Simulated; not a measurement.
# SnH₂ (triplet): PBE, r2SCAN, PBE0, B3LYP over a scan of the scale of all distances, def2-SVP

How well do these functionals follow the top wave-function level for SnH₂ (triplet) over a scan of the scale of all distances?

Program: an electronic-structure code, Gaussian basis. Level of theory: def2-SVP, all electrons in the functionals. These are calculated values, not measurements.

Plan: PBE, r2SCAN, PBE0, B3LYP, at 0.871; 1.000; 1.136; 1.309; 1.526; 1.774; 1.989; 2.433.

15 further runs of the same task are left out: 7 that didn't finish, 8 set aside as unsound or not needed.

## (1) The system

The geometry derives from a PBE0/def2-TZVP stationary point (not a proven minimum). All distances are scaled together. No spin-orbit coupling is included. Elements past krypton take def2 core potentials.

3 atoms, charge 0, spin multiplicity 3.

Atoms are counted from 1 here; the program's logs count them from 0.

Bond lengths: Sn1–H2 1.715 Å, Sn1–H3 1.715 Å. Angles: H2–Sn1–H3 119.7°.

No dispersion term is added. B3LYP takes the VWN-RPA correlation.

The geometry shown and the zero of energy belong to the point 1.000. The yardstick, FCI, and other wave-function levels (R restricted, U unrestricted, valence and pair active spaces) come from earlier runs.

## (2) PBE, 0.871

in.yaml

```yaml
crystal:
  periodic: [false, false, false]
  atoms:
    - {symbol: Sn, position_ang: [0.000000, -0.012535, 0.000000]}
    - {symbol: H, position_ang: [0.000000, 0.738132, -1.291478]}
    - {symbol: H, position_ang: [0.000000, 0.738132, 1.291478]}
basis:
  gaussian: {orbitals: def2-SVP}
magnetization: {spin_polarized: true, initial_magnetization: 2}
hamiltonian: {xc: {name: PBE}}
output: {orbitals: {seedname: orbitals}}
```

Started as:

```console
$ dft run in.yaml --threads 1 --pin off --events-out ev --progress --plain --max-ram 2393MiB
```

What it wrote:

```text
Functional definition: PBE
  name "PBE"
  cite "Perdew, Burke & Ernzerhof, Phys. Rev. Lett. 77, 3865 (1996) doi:10.1103/PhysRevLett.77.3865"
  parent pbe
  parameter kappa = 0.804
  parameter beta = 0.06672455060314922
  exchange = pbe_x(kappa = kappa, mu = beta*pi^2/3)
  correlation = pbe_c(beta = beta)
407 factors; their error is unknown
mean field evaluation 1: about -5859.6311 eV, gradient 8.6e0 eV
mean field evaluation 2: about -5859.9150 eV, gradient 6.0e0 eV
mean field evaluation 4: about -5860.2230 eV, gradient 1.8e-1 eV
mean field evaluation 8: about -5860.2200 eV, gradient 2.7e-3 eV
mean field -5860.22002090 eV, -215.3591135684 hartree, gradient 1.5e-5 eV, S^2 2.001496; 0 other end points of the search recorded, 0 dependent functions left out
reference -5860.22005486 eV, -215.3591148164 hartree; 13, 11 occupied and 23, 25 virtual orbitals, 407 factors
Total energy: -5860.22005486 eV, -215.3591148164 hartree
```

Run time: 0.58 s. Hardware: 1 thread of Arm Neoverse V2, shared host.

From the report: ⟨S²⟩ of the determinant 2.001 (pure triplet: 2.00).

## (3) PBE, 1.000

in.yaml

```yaml
crystal:
  periodic: [false, false, false]
  atoms:
    - {symbol: Sn, position_ang: [0.000000, -0.014391, 0.000000]}
    - {symbol: H, position_ang: [0.000000, 0.847453, -1.482753]}
    - {symbol: H, position_ang: [0.000000, 0.847453, 1.482753]}
basis:
  gaussian: {orbitals: def2-SVP}
magnetization: {spin_polarized: true, initial_magnetization: 2}
hamiltonian: {xc: {name: PBE}}
output: {orbitals: {seedname: orbitals}}
```

The command is unchanged.

What it wrote (excerpt; [...] marks lines left out):

```text
Functional definition: PBE
  name "PBE"
  cite "Perdew, Burke & Ernzerhof, Phys. Rev. Lett. 77, 3865 (1996) doi:10.1103/PhysRevLett.77.3865"
  parent pbe
[...]
407 factors; their error is unknown
[...]
mean field -5861.20814028 eV, -215.3954262857 hartree, gradient 2.8e-5 eV, S^2 2.001154; 0 other end points of the search recorded, 0 dependent functions left out
reference -5861.20817512 eV, -215.3954275661 hartree; 13, 11 occupied and 23, 25 virtual orbitals, 407 factors
Total energy: -5861.20817512 eV, -215.3954275661 hartree
```

It took 0.57 s on 1 thread of Arm Neoverse V2, shared host.

From the report: ⟨S²⟩ of the determinant 2.001 (pure triplet: 2.00).

## (4) PBE, 1.136

in.yaml

```yaml
crystal:
  periodic: [false, false, false]
  atoms:
    - {symbol: Sn, position_ang: [0.000000, -0.016348, 0.000000]}
    - {symbol: H, position_ang: [0.000000, 0.962707, -1.684407]}
    - {symbol: H, position_ang: [0.000000, 0.962707, 1.684407]}
basis:
  gaussian: {orbitals: def2-SVP}
magnetization: {spin_polarized: true, initial_magnetization: 2}
hamiltonian: {xc: {name: PBE}}
output: {orbitals: {seedname: orbitals}}
```

Same command.

What it wrote (excerpt; [...] marks lines left out):

```text
Functional definition: PBE
  name "PBE"
  cite "Perdew, Burke & Ernzerhof, Phys. Rev. Lett. 77, 3865 (1996) doi:10.1103/PhysRevLett.77.3865"
  parent pbe
[...]
407 factors; their error is unknown
[...]
mean field -5860.90302350 eV, -215.3842134509 hartree, gradient 4.6e-6 eV, S^2 2.001833; 0 other end points of the search recorded, 0 dependent functions left out
reference -5860.90305587 eV, -215.3842146406 hartree; 13, 11 occupied and 23, 25 virtual orbitals, 407 factors
Total energy: -5860.90305587 eV, -215.3842146406 hartree
```

Run time: 0.6 s. Hardware: 1 thread of Arm Neoverse V2, shared host.

From the report: ⟨S²⟩ of the determinant 2.002 (pure triplet: 2.00).

From 1.000: +29.4 kJ/mol.

## (5) PBE, 1.309

in.yaml

```yaml
crystal:
  periodic: [false, false, false]
  atoms:
    - {symbol: Sn, position_ang: [0.000000, -0.018838, 0.000000]}
    - {symbol: H, position_ang: [0.000000, 1.109316, -1.940924]}
    - {symbol: H, position_ang: [0.000000, 1.109316, 1.940924]}
basis:
  gaussian: {orbitals: def2-SVP}
magnetization: {spin_polarized: true, initial_magnetization: 2}
hamiltonian: {xc: {name: PBE}}
output: {orbitals: {seedname: orbitals}}
```

The command is unchanged.

What it wrote (excerpt; [...] marks lines left out):

```text
Functional definition: PBE
  name "PBE"
  cite "Perdew, Burke & Ernzerhof, Phys. Rev. Lett. 77, 3865 (1996) doi:10.1103/PhysRevLett.77.3865"
  parent pbe
[...]
407 factors; their error is unknown
[...]
mean field -5859.95742481 eV, -215.3494633401 hartree, gradient 1.1e-5 eV, S^2 2.007232; 3 other end points of the search recorded, 0 dependent functions left out
reference -5859.95745712 eV, -215.3494645274 hartree; 13, 11 occupied and 23, 25 virtual orbitals, 407 factors
Total energy: -5859.95745712 eV, -215.3494645274 hartree
```

Wall time 1.2 s (1 thread of Arm Neoverse V2, shared host).

From the report: ⟨S²⟩ of the determinant 2.007 (pure triplet: 2.00).

From 1.000: +120.7 kJ/mol.

## (6) PBE, 1.526

in.yaml

```yaml
crystal:
  periodic: [false, false, false]
  atoms:
    - {symbol: Sn, position_ang: [0.000000, -0.021961, 0.000000]}
    - {symbol: H, position_ang: [0.000000, 1.293213, -2.262681]}
    - {symbol: H, position_ang: [0.000000, 1.293213, 2.262681]}
basis:
  gaussian: {orbitals: def2-SVP}
magnetization: {spin_polarized: true, initial_magnetization: 2}
hamiltonian: {xc: {name: PBE}}
output: {orbitals: {seedname: orbitals}}
```

Launched as before.

What it wrote (excerpt; [...] marks lines left out):

```text
Functional definition: PBE
  name "PBE"
  cite "Perdew, Burke & Ernzerhof, Phys. Rev. Lett. 77, 3865 (1996) doi:10.1103/PhysRevLett.77.3865"
  parent pbe
[...]
407 factors; their error is unknown
[...]
mean field -5858.79548833 eV, -215.3067629621 hartree, gradient 2.2e-5 eV, S^2 2.029783; 9 other end points of the search recorded, 0 dependent functions left out
reference -5858.79552261 eV, -215.3067642217 hartree; 13, 11 occupied and 23, 25 virtual orbitals, 407 factors
Total energy: -5858.79552261 eV, -215.3067642217 hartree
```

It took 2.2 s on 1 thread of Arm Neoverse V2, shared host.

From the report: ⟨S²⟩ of the determinant 2.030 (pure triplet: 2.00).

From 1.000: +232.8 kJ/mol.

## (7) PBE, 1.774

in.yaml

```yaml
crystal:
  periodic: [false, false, false]
  atoms:
    - {symbol: Sn, position_ang: [0.000000, -0.025530, 0.000000]}
    - {symbol: H, position_ang: [0.000000, 1.503382, -2.630404]}
    - {symbol: H, position_ang: [0.000000, 1.503382, 2.630404]}
basis:
  gaussian: {orbitals: def2-SVP}
magnetization: {spin_polarized: true, initial_magnetization: 2}
hamiltonian: {xc: {name: PBE}}
output: {orbitals: {seedname: orbitals}}
```

The command is unchanged.

What it wrote (excerpt; [...] marks lines left out):

```text
Functional definition: PBE
  name "PBE"
  cite "Perdew, Burke & Ernzerhof, Phys. Rev. Lett. 77, 3865 (1996) doi:10.1103/PhysRevLett.77.3865"
  parent pbe
[...]
407 factors; their error is unknown
[...]
mean field -5857.78197210 eV, -215.2695169274 hartree, gradient 1.2e-6 eV, S^2 2.143936; 15 other end points of the search recorded, 0 dependent functions left out
reference -5857.78200704 eV, -215.2695182115 hartree; 13, 11 occupied and 23, 25 virtual orbitals, 407 factors
Total energy: -5857.78200704 eV, -215.2695182115 hartree
```

It took 4.8 s on 1 thread of Arm Neoverse V2, shared host.

From the report: ⟨S²⟩ of the determinant 2.144 (pure triplet: 2.00).

From 1.000: +330.6 kJ/mol.

## (8) PBE, 1.989

in.yaml

```yaml
crystal:
  periodic: [false, false, false]
  atoms:
    - {symbol: Sn, position_ang: [0.000000, -0.028624, 0.000000]}
    - {symbol: H, position_ang: [0.000000, 1.685584, -2.949196]}
    - {symbol: H, position_ang: [0.000000, 1.685584, 2.949196]}
basis:
  gaussian: {orbitals: def2-SVP}
magnetization: {spin_polarized: true, initial_magnetization: 2}
hamiltonian: {xc: {name: PBE}}
output: {orbitals: {seedname: orbitals}}
```

Same command.

What it wrote (excerpt; [...] marks lines left out):

```text
Functional definition: PBE
  name "PBE"
  cite "Perdew, Burke & Ernzerhof, Phys. Rev. Lett. 77, 3865 (1996) doi:10.1103/PhysRevLett.77.3865"
  parent pbe
[...]
407 factors; their error is unknown
[...]
mean field -5857.31777678 eV, -215.2524580642 hartree, gradient 1.2e-6 eV, S^2 2.654564; 26 other end points of the search recorded, 0 dependent functions left out
reference -5857.31781775 eV, -215.2524595697 hartree; 13, 11 occupied and 23, 25 virtual orbitals, 407 factors
Total energy: -5857.31781775 eV, -215.2524595697 hartree
```

Run time: 8.5 s. Hardware: 1 thread of Arm Neoverse V2, shared host.

From the report: ⟨S²⟩ of the determinant 2.655 (pure triplet: 2.00). The determinant is far from a pure spin state, so its energy mixes those of several spin states (harmless only where they are near-degenerate, as at dissociation).

From 1.000: +375.4 kJ/mol.

## (9) PBE, 2.433

in.yaml

```yaml
crystal:
  periodic: [false, false, false]
  atoms:
    - {symbol: Sn, position_ang: [0.000000, -0.035013, 0.000000]}
    - {symbol: H, position_ang: [0.000000, 2.061853, -3.607538]}
    - {symbol: H, position_ang: [0.000000, 2.061853, 3.607538]}
basis:
  gaussian: {orbitals: def2-SVP}
magnetization: {spin_polarized: true, initial_magnetization: 2}
hamiltonian: {xc: {name: PBE}}
output: {orbitals: {seedname: orbitals}}
```

The command is unchanged.

What it wrote (excerpt; [...] marks lines left out):

```text
Functional definition: PBE
  name "PBE"
  cite "Perdew, Burke & Ernzerhof, Phys. Rev. Lett. 77, 3865 (1996) doi:10.1103/PhysRevLett.77.3865"
  parent pbe
[...]
407 factors; their error is unknown
[...]
mean field -5857.06018840 eV, -215.2429918657 hartree, gradient 4.1e-6 eV, S^2 2.962448; 21 other end points of the search recorded, 0 dependent functions left out
reference -5857.06023697 eV, -215.2429936506 hartree; 13, 11 occupied and 23, 25 virtual orbitals, 407 factors
Total energy: -5857.06023697 eV, -215.2429936506 hartree
```

It took 11 s on 1 thread of Arm Neoverse V2, shared host.

From the report: ⟨S²⟩ of the determinant 2.962 (pure triplet: 2.00). The determinant is far from a pure spin state, so its energy mixes those of several spin states (harmless only where they are near-degenerate, as at dissociation).

From 1.000: +400.2 kJ/mol.

## (10) r2SCAN, 0.871

in.yaml

```yaml
crystal:
  periodic: [false, false, false]
  atoms:
    - {symbol: Sn, position_ang: [0.000000, -0.012535, 0.000000]}
    - {symbol: H, position_ang: [0.000000, 0.738132, -1.291478]}
    - {symbol: H, position_ang: [0.000000, 0.738132, 1.291478]}
basis:
  gaussian: {orbitals: def2-SVP}
magnetization: {spin_polarized: true, initial_magnetization: 2}
hamiltonian: {xc: {name: r2SCAN}}
output: {forces: true}
```

Same command.

What it wrote:

```text
Functional definition: r2SCAN
  name "r2SCAN"
  cite "Furness, Kaplan, Ning, Perdew & Sun, J. Phys. Chem. Lett. 11, 8208 (2020) doi:10.1021/acs.jpclett.0c02405"
  cite "Furness, Kaplan, Ning, Perdew & Sun, J. Phys. Chem. Lett. 11, 9248 (2020) doi:10.1021/acs.jpclett.0c03077"
  parent r2scan
  parameter k0 = 0.174
  parameter k1 = 0.065
  parameter a1 = 4.9479
  exchange = r2scan_x(k0 = k0, k1 = k1, a1 = a1)
  correlation = r2scan_c
407 factors; their error is unknown
mean field evaluation 1: about -5862.4153 eV, gradient 7.1e0 eV
mean field evaluation 2: about -5862.6702 eV, gradient 4.1e0 eV
mean field evaluation 4: about -5862.8103 eV, gradient 1.8e-1 eV
mean field evaluation 8: about -5862.8087 eV, gradient 3.3e-3 eV
mean field -5862.80866961 eV, -215.4542446537 hartree, gradient 3.6e-5 eV, S^2 2.003562; 0 other end points of the search recorded, 0 dependent functions left out
the calculation of the forces begins
reference -5862.80868155 eV, -215.4542450927 hartree; 13, 11 occupied and 23, 25 virtual orbitals, 407 factors
Total energy: -5862.80868155 eV, -215.4542450927 hartree
Atom 0 at     0.000000    -0.012535     0.000000 Å, force    -0.000000    -4.343507    -0.000000 eV/Å
Atom 1 at     0.000000     0.738132    -1.291478 Å, force     0.000000     2.171754    -4.050224 eV/Å
Atom 2 at     0.000000     0.738132     1.291478 Å, force    -0.000000     2.171754     4.050224 eV/Å
Dipole moment:     0.000000     0.026502     0.000000 e Å
```

It took 1.7 s on 1 thread of Arm Neoverse V2, shared host.

From the report: ⟨S²⟩ of the determinant 2.004 (pure triplet: 2.00).

## (11) r2SCAN, 1.000

in.yaml

```yaml
crystal:
  periodic: [false, false, false]
  atoms:
    - {symbol: Sn, position_ang: [0.000000, -0.014391, 0.000000]}
    - {symbol: H, position_ang: [0.000000, 0.847453, -1.482753]}
    - {symbol: H, position_ang: [0.000000, 0.847453, 1.482753]}
basis:
  gaussian: {orbitals: def2-SVP}
magnetization: {spin_polarized: true, initial_magnetization: 2}
hamiltonian: {xc: {name: r2SCAN}}
output: {forces: true}
```

Launched as before.

What it wrote:

```text
Functional definition: r2SCAN
  name "r2SCAN"
  cite "Furness, Kaplan, Ning, Perdew & Sun, J. Phys. Chem. Lett. 11, 8208 (2020) doi:10.1021/acs.jpclett.0c02405"
  cite "Furness, Kaplan, Ning, Perdew & Sun, J. Phys. Chem. Lett. 11, 9248 (2020) doi:10.1021/acs.jpclett.0c03077"
  parent r2scan
  parameter k0 = 0.174
  parameter k1 = 0.065
  parameter a1 = 4.9479
  exchange = r2scan_x(k0 = k0, k1 = k1, a1 = a1)
  correlation = r2scan_c
407 factors; their error is unknown
mean field evaluation 1: about -5863.4018 eV, gradient 5.7e0 eV
mean field evaluation 2: about -5863.5495 eV, gradient 4.0e0 eV
mean field evaluation 4: about -5863.6958 eV, gradient 1.9e-1 eV
mean field evaluation 8: about -5863.6945 eV, gradient 4.0e-3 eV
mean field -5863.69451958 eV, -215.4867990397 hartree, gradient 8.9e-5 eV, S^2 2.002941; 0 other end points of the search recorded, 0 dependent functions left out
the calculation of the forces begins
reference -5863.69453107 eV, -215.4867994619 hartree; 13, 11 occupied and 23, 25 virtual orbitals, 407 factors
Total energy: -5863.69453107 eV, -215.4867994619 hartree
Atom 0 at     0.000000    -0.014391     0.000000 Å, force    -0.000000    -0.115535    -0.000000 eV/Å
Atom 1 at     0.000000     0.847453    -1.482753 Å, force     0.000000     0.057768    -0.078602 eV/Å
Atom 2 at     0.000000     0.847453     1.482753 Å, force    -0.000000     0.057768     0.078602 eV/Å
Dipole moment:     0.000000    -0.032590     0.000000 e Å
```

It took 1.6 s on 1 thread of Arm Neoverse V2, shared host.

From the report: ⟨S²⟩ of the determinant 2.003 (pure triplet: 2.00).

## (12) r2SCAN, 1.136

in.yaml

```yaml
crystal:
  periodic: [false, false, false]
  atoms:
    - {symbol: Sn, position_ang: [0.000000, -0.016348, 0.000000]}
    - {symbol: H, position_ang: [0.000000, 0.962707, -1.684407]}
    - {symbol: H, position_ang: [0.000000, 0.962707, 1.684407]}
basis:
  gaussian: {orbitals: def2-SVP}
magnetization: {spin_polarized: true, initial_magnetization: 2}
hamiltonian: {xc: {name: r2SCAN}}
output: {forces: true}
```

Launched as before.

What it wrote:

```text
Functional definition: r2SCAN
  name "r2SCAN"
  cite "Furness, Kaplan, Ning, Perdew & Sun, J. Phys. Chem. Lett. 11, 8208 (2020) doi:10.1021/acs.jpclett.0c02405"
  cite "Furness, Kaplan, Ning, Perdew & Sun, J. Phys. Chem. Lett. 11, 9248 (2020) doi:10.1021/acs.jpclett.0c03077"
  parent r2scan
  parameter k0 = 0.174
  parameter k1 = 0.065
  parameter a1 = 4.9479
  exchange = r2scan_x(k0 = k0, k1 = k1, a1 = a1)
  correlation = r2scan_c
407 factors; their error is unknown
mean field evaluation 1: about -5863.0212 eV, gradient 5.0e0 eV
mean field evaluation 2: about -5863.0548 eV, gradient 4.7e0 eV
mean field evaluation 4: about -5863.2758 eV, gradient 2.1e-1 eV
mean field evaluation 8: about -5863.2723 eV, gradient 2.7e-3 eV
mean field evaluation 16: about -5863.2723 eV, gradient 8.3e-6 eV
mean field -5863.27225580 eV, -215.4712811320 hartree, gradient 8.3e-6 eV, S^2 2.005881; 0 other end points of the search recorded, 0 dependent functions left out
the calculation of the forces begins
reference -5863.27226702 eV, -215.4712815443 hartree; 13, 11 occupied and 23, 25 virtual orbitals, 407 factors
Total energy: -5863.27226702 eV, -215.4712815443 hartree
Atom 0 at     0.000000    -0.016348     0.000000 Å, force     0.000000     1.509610    -0.000000 eV/Å
Atom 1 at     0.000000     0.962707    -1.684407 Å, force    -0.000000    -0.754805     1.371991 eV/Å
Atom 2 at     0.000000     0.962707     1.684407 Å, force    -0.000000    -0.754805    -1.371991 eV/Å
Dipole moment:    -0.000000    -0.107706    -0.000000 e Å
```

Wall time 1.7 s (1 thread of Arm Neoverse V2, shared host).

From the report: ⟨S²⟩ of the determinant 2.006 (pure triplet: 2.00).

From 1.000: +40.7 kJ/mol.

## (13) r2SCAN, 1.309

in.yaml

```yaml
crystal:
  periodic: [false, false, false]
  atoms:
    - {symbol: Sn, position_ang: [0.000000, -0.018838, 0.000000]}
    - {symbol: H, position_ang: [0.000000, 1.109316, -1.940924]}
    - {symbol: H, position_ang: [0.000000, 1.109316, 1.940924]}
basis:
  gaussian: {orbitals: def2-SVP}
magnetization: {spin_polarized: true, initial_magnetization: 2}
hamiltonian: {xc: {name: r2SCAN}}
output: {forces: true}
```

Launched as before.

What it wrote:

```text
Functional definition: r2SCAN
  name "r2SCAN"
  cite "Furness, Kaplan, Ning, Perdew & Sun, J. Phys. Chem. Lett. 11, 8208 (2020) doi:10.1021/acs.jpclett.0c02405"
  cite "Furness, Kaplan, Ning, Perdew & Sun, J. Phys. Chem. Lett. 11, 9248 (2020) doi:10.1021/acs.jpclett.0c03077"
  parent r2scan
  parameter k0 = 0.174
  parameter k1 = 0.065
  parameter a1 = 4.9479
  exchange = r2scan_x(k0 = k0, k1 = k1, a1 = a1)
  correlation = r2scan_c
407 factors; their error is unknown
mean field evaluation 1: about -5861.9257 eV, gradient 4.9e0 eV
mean field evaluation 2: about -5861.7661 eV, gradient 6.3e0 eV
mean field evaluation 4: about -5862.2144 eV, gradient 2.8e-1 eV
mean field evaluation 8: about -5862.2134 eV, gradient 4.7e-2 eV
mean field evaluation 16: about -5862.2135 eV, gradient 4.2e-6 eV
mean field -5862.21345529 eV, -215.4323709309 hartree, gradient 3.9e-6 eV, S^2 2.028316; 1 other end points of the search recorded, 0 dependent functions left out
the calculation of the forces begins
reference -5862.21346667 eV, -215.4323713491 hartree; 13, 11 occupied and 23, 25 virtual orbitals, 407 factors
Total energy: -5862.21346667 eV, -215.4323713491 hartree
Atom 0 at     0.000000    -0.018838     0.000000 Å, force    -0.000000     1.852644     0.000000 eV/Å
Atom 1 at     0.000000     1.109316    -1.940924 Å, force     0.000000    -0.926322     1.555433 eV/Å
Atom 2 at     0.000000     1.109316     1.940924 Å, force     0.000000    -0.926322    -1.555433 eV/Å
Dipole moment:    -0.000000    -0.206615    -0.000000 e Å
```

Wall time 2.1 s (1 thread of Arm Neoverse V2, shared host).

From the report: ⟨S²⟩ of the determinant 2.028 (pure triplet: 2.00).

From 1.000: +142.9 kJ/mol.

## (14) r2SCAN, 1.526

in.yaml

```yaml
crystal:
  periodic: [false, false, false]
  atoms:
    - {symbol: Sn, position_ang: [0.000000, -0.021961, 0.000000]}
    - {symbol: H, position_ang: [0.000000, 1.293213, -2.262681]}
    - {symbol: H, position_ang: [0.000000, 1.293213, 2.262681]}
basis:
  gaussian: {orbitals: def2-SVP}
magnetization: {spin_polarized: true, initial_magnetization: 2}
hamiltonian: {xc: {name: r2SCAN}}
output: {forces: true}
```

Same command.

What it wrote:

```text
Functional definition: r2SCAN
  name "r2SCAN"
  cite "Furness, Kaplan, Ning, Perdew & Sun, J. Phys. Chem. Lett. 11, 8208 (2020) doi:10.1021/acs.jpclett.0c02405"
  cite "Furness, Kaplan, Ning, Perdew & Sun, J. Phys. Chem. Lett. 11, 9248 (2020) doi:10.1021/acs.jpclett.0c03077"
  parent r2scan
  parameter k0 = 0.174
  parameter k1 = 0.065
  parameter a1 = 4.9479
  exchange = r2scan_x(k0 = k0, k1 = k1, a1 = a1)
  correlation = r2scan_c
407 factors; their error is unknown
mean field evaluation 1: about -5860.4919 eV, gradient 5.7e0 eV
mean field evaluation 2: about -5859.6170 eV, gradient 1.0e1 eV
mean field evaluation 4: about -5861.0059 eV, gradient 4.4e-1 eV
mean field evaluation 8: about -5861.0158 eV, gradient 3.0e-2 eV
mean field evaluation 16: about -5861.0159 eV, gradient 1.6e-5 eV
mean field evaluation 32: about -5860.1988 eV, gradient 5.7e-4 eV
mean field -5861.01586279 eV, -215.3883602183 hartree, gradient 1.5e-5 eV, S^2 2.129709; 9 other end points of the search recorded, 0 dependent functions left out
the calculation of the forces begins
reference -5861.01587442 eV, -215.3883606457 hartree; 13, 11 occupied and 23, 25 virtual orbitals, 407 factors
Total energy: -5861.01587442 eV, -215.3883606457 hartree
Atom 0 at     0.000000    -0.021961     0.000000 Å, force    -0.000000     1.508853    -0.000000 eV/Å
Atom 1 at     0.000000     1.293213    -2.262681 Å, force     0.000000    -0.754427     1.146011 eV/Å
Atom 2 at     0.000000     1.293213     2.262681 Å, force    -0.000000    -0.754427    -1.146011 eV/Å
Dipole moment:    -0.000000    -0.302489     0.000000 e Å
```

Wall time 6 s (1 thread of Arm Neoverse V2, shared host).

From the report: ⟨S²⟩ of the determinant 2.130 (pure triplet: 2.00).

From 1.000: +258.5 kJ/mol.

(Part 1 of 3 ends here.)
